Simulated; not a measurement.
# Molecular dynamics of K$_{3}$BiCl$_{6}$

Input:

```yaml
accuracy: low
crystal:
  lattice:
    - [11.603851, 5.801925, 5.801925]
    - [5.801925, 11.603851, 5.801925]
    - [5.801925, 5.801925, 11.603851]
  atoms:
    - { symbol: K, position: [0.47815535, 0.23550843, 0.39079548] }
    - { symbol: K, position: [0.18748813, 0.21736437, -0.11988759] }
    - { symbol: K, position: [0.20985438, 0.31758145, 0.08725623] }
    - { symbol: Bi, position: [0.04903888, -0.12265525, 0.06832738] }
    - { symbol: Cl, position: [0.68527235, 0.43992221, 0.56794723] }
    - { symbol: Cl, position: [0.09459124, 0.56795354, 0.83053977] }
    - { symbol: Cl, position: [0.79765713, 0.20789033, -0.03842456] }
    - { symbol: Cl, position: [0.42887557, 0.88159933, 0.37401796] }
    - { symbol: Cl, position: [0.01665152, 0.74532947, -0.00776492] }
    - { symbol: Cl, position: [0.2949651, -0.01603495, 0.68270558] }
    - { symbol: K, position: [0.77386733, 0.85675887, 0.92784359] }
    - { symbol: K, position: [0.63087438, 0.60717471, 0.66537787] }
    - { symbol: K, position: [0.84802799, 0.80634278, 0.62055386] }
    - { symbol: Bi, position: [0.44487977, 0.59842213, 0.48382984] }
    - { symbol: Cl, position: [0.3767478, 0.83709721, 0.95252072] }
    - { symbol: Cl, position: [1.06286112, 0.57215968, 0.42675227] }
    - { symbol: Cl, position: [0.15619409, 1.01945529, 0.25623201] }
    - { symbol: Cl, position: [0.86380258, 0.06552215, 1.22624398] }
    - { symbol: Cl, position: [0.52771766, 0.15201445, 0.73283319] }
    - { symbol: Cl, position: [0.5890457, 0.62502495, 0.16104002] }
basis:
  ecutwfc: 420.0
kpoints:
  mp_grid: { grid: [2, 2, 2] }
hamiltonian:
  xc: pbe
scf:
  occupations: { method: fermi_dirac, width: 0.16 }
  lower_state_search: "off"
md:
  timestep: 2
  n_steps: 300
  ensemble: nve
  temperature: 1080.0
  initial_velocities: maxwell_boltzmann
  seed: 31423
```

Run as:

```bash
$ dft run input.yaml --threads 4 --pin off --max-ram 10240MiB --backend cpu --events-out ev --progress --plain --runs-dir out
```

It goes on from the last frame of an earlier run, with new velocities.

Output, in part (step lines):

```
md step     0: t =     0.00 fs  T =  1080.0 K  F+E_penalty+E_count = -47000.99592764 eV  E_kin = 2.652415 eV  conserved = -46998.34351246 eV  (8 SCF iters)
md step     1: t =     2.00 fs  T =  1074.8 K  F+E_penalty+E_count = -47000.98318144 eV  E_kin = 2.639724 eV  conserved = -46998.34345765 eV  (7 SCF iters)
md step     2: t =     4.00 fs  T =  1073.5 K  F+E_penalty+E_count = -47000.97996729 eV  E_kin = 2.636539 eV  conserved = -46998.34342865 eV  (7 SCF iters)
md step     3: t =     6.00 fs  T =  1076.3 K  F+E_penalty+E_count = -47000.98667709 eV  E_kin = 2.643250 eV  conserved = -46998.34342719 eV  (7 SCF iters)
md step     4: t =     8.00 fs  T =  1083.0 K  F+E_penalty+E_count = -47001.00327350 eV  E_kin = 2.659820 eV  conserved = -46998.34345351 eV  (7 SCF iters)
md step     5: t =    10.00 fs  T =  1093.6 K  F+E_penalty+E_count = -47001.02929873 eV  E_kin = 2.685794 eV  conserved = -46998.34350521 eV  (3 SCF iters)
md step     6: t =    12.00 fs  T =  1107.7 K  F+E_penalty+E_count = -47001.06390587 eV  E_kin = 2.720327 eV  conserved = -46998.34357868 eV  (3 SCF iters)
md step     7: t =    14.00 fs  T =  1124.7 K  F+E_penalty+E_count = -47001.10591115 eV  E_kin = 2.762241 eV  conserved = -46998.34366975 eV  (2 SCF iters)
[... lines left out ...]
md step   299: t =   598.00 fs  T =  1372.6 K  F+E_penalty+E_count = -47001.71541565 eV  E_kin = 3.371107 eV  conserved = -46998.34430882 eV  (3 SCF iters)
md step   300: t =   600.00 fs  T =  1416.7 K  F+E_penalty+E_count = -47001.82409266 eV  E_kin = 3.479432 eV  conserved = -46998.34466040 eV  (7 SCF iters)
```

The steps, from the saved trajectory:

```json
{"time (fs)": "0", "T (K)": "1080", "potential energy less start (eV)": "0.000", "conserved less start (meV/atom)": "0.00"}
{"time (fs)": "20", "T (K)": "1188", "potential energy less start (eV)": "-0.265", "conserved less start (meV/atom)": "-0.02"}
{"time (fs)": "40", "T (K)": "1348", "potential energy less start (eV)": "-0.659", "conserved less start (meV/atom)": "-0.04"}
{"time (fs)": "60", "T (K)": "1325", "potential energy less start (eV)": "-0.604", "conserved less start (meV/atom)": "-0.04"}
{"time (fs)": "80", "T (K)": "1163", "potential energy less start (eV)": "-0.204", "conserved less start (meV/atom)": "-0.01"}
{"time (fs)": "100", "T (K)": "1198", "potential energy less start (eV)": "-0.290", "conserved less start (meV/atom)": "0.00"}
{"time (fs)": "120", "T (K)": "1498", "potential energy less start (eV)": "-1.028", "conserved less start (meV/atom)": "-0.05"}
{"time (fs)": "140", "T (K)": "1636", "potential energy less start (eV)": "-1.366", "conserved less start (meV/atom)": "-0.02"}
{"time (fs)": "160", "T (K)": "1754", "potential energy less start (eV)": "-1.657", "conserved less start (meV/atom)": "-0.03"}
{"time (fs)": "180", "T (K)": "1804", "potential energy less start (eV)": "-1.780", "conserved less start (meV/atom)": "-0.04"}
{"time (fs)": "200", "T (K)": "1616", "potential energy less start (eV)": "-1.317", "conserved less start (meV/atom)": "-0.05"}
{"time (fs)": "220", "T (K)": "1229", "potential energy less start (eV)": "-0.366", "conserved less start (meV/atom)": "-0.01"}
{"time (fs)": "240", "T (K)": "1312", "potential energy less start (eV)": "-0.572", "conserved less start (meV/atom)": "-0.07"}
{"time (fs)": "260", "T (K)": "1328", "potential energy less start (eV)": "-0.609", "conserved less start (meV/atom)": "-0.04"}
{"time (fs)": "280", "T (K)": "1140", "potential energy less start (eV)": "-0.148", "conserved less start (meV/atom)": "-0.02"}
{"time (fs)": "300", "T (K)": "1122", "potential energy less start (eV)": "-0.102", "conserved less start (meV/atom)": "-0.01"}
{"time (fs)": "320", "T (K)": "1313", "potential energy less start (eV)": "-0.574", "conserved less start (meV/atom)": "-0.03"}
{"time (fs)": "340", "T (K)": "1565", "potential energy less start (eV)": "-1.193", "conserved less start (meV/atom)": "-0.04"}
{"time (fs)": "360", "T (K)": "1642", "potential energy less start (eV)": "-1.382", "conserved less start (meV/atom)": "-0.06"}
{"time (fs)": "380", "T (K)": "1443", "potential energy less start (eV)": "-0.892", "conserved less start (meV/atom)": "-0.01"}
{"time (fs)": "400", "T (K)": "1380", "potential energy less start (eV)": "-0.738", "conserved less start (meV/atom)": "-0.04"}
{"time (fs)": "420", "T (K)": "1230", "potential energy less start (eV)": "-0.369", "conserved less start (meV/atom)": "-0.02"}
{"time (fs)": "440", "T (K)": "1152", "potential energy less start (eV)": "-0.176", "conserved less start (meV/atom)": "-0.02"}
{"time (fs)": "460", "T (K)": "1244", "potential energy less start (eV)": "-0.404", "conserved less start (meV/atom)": "-0.03"}
{"time (fs)": "480", "T (K)": "1343", "potential energy less start (eV)": "-0.647", "conserved less start (meV/atom)": "-0.03"}
{"time (fs)": "500", "T (K)": "1361", "potential energy less start (eV)": "-0.690", "conserved less start (meV/atom)": "-0.02"}
{"time (fs)": "520", "T (K)": "1382", "potential energy less start (eV)": "-0.743", "conserved less start (meV/atom)": "-0.04"}
{"time (fs)": "540", "T (K)": "1319", "potential energy less start (eV)": "-0.587", "conserved less start (meV/atom)": "0.00"}
{"time (fs)": "560", "T (K)": "1477", "potential energy less start (eV)": "-0.978", "conserved less start (meV/atom)": "-0.08"}
{"time (fs)": "580", "T (K)": "1293", "potential energy less start (eV)": "-0.524", "conserved less start (meV/atom)": "-0.02"}
{"time (fs)": "600", "T (K)": "1417", "potential energy less start (eV)": "-0.828", "conserved less start (meV/atom)": "-0.06"}
```

The run went to its last step. The conserved energy stayed within 0.1 meV per atom of its start (net change -0.057 meV per atom), so the integration is sound. A run of 0.6 ps of so small a system gives no equilibrium averages. Limits of this set-up: low accuracy level.

Mean squared displacements from the first frame to the last, about the centre of mass: K 2.00 Å², Bi 0.70 Å², Cl 5.96 Å².

Last frame:

```xyz
20
Lattice="11.6039 5.8019 5.8019 5.8019 11.6039 5.8019 5.8019 5.8019 11.6039" Properties=species:S:1:pos:R:3
K 8.007 7.607 8.536
K 2.016 3.033 0.816
K 3.948 6.585 3.356
Bi -0.548 -0.941 0.463
Cl 12.734 12.658 13.569
Cl 11.133 14.803 11.986
Cl 8.655 4.727 7.328
Cl 14.257 13.935 10.682
Cl 6.428 8.441 6.102
Cl 4.938 4.854 9.459
K 19.018 21.390 19.790
K 14.947 14.308 16.117
K 19.311 18.505 15.691
Bi 12.155 12.457 11.243
Cl 13.852 17.612 17.243
Cl 17.881 15.495 15.882
Cl 10.817 12.137 8.757
Cl 17.225 13.110 19.507
Cl 10.524 10.160 12.831
Cl 13.405 9.846 11.162
```

Run time: 18 min on 4 threads of Intel(R) Xeon(R) Platinum 8488C (Sapphire Rapids) (shared host), peak memory 2.7 GiB.
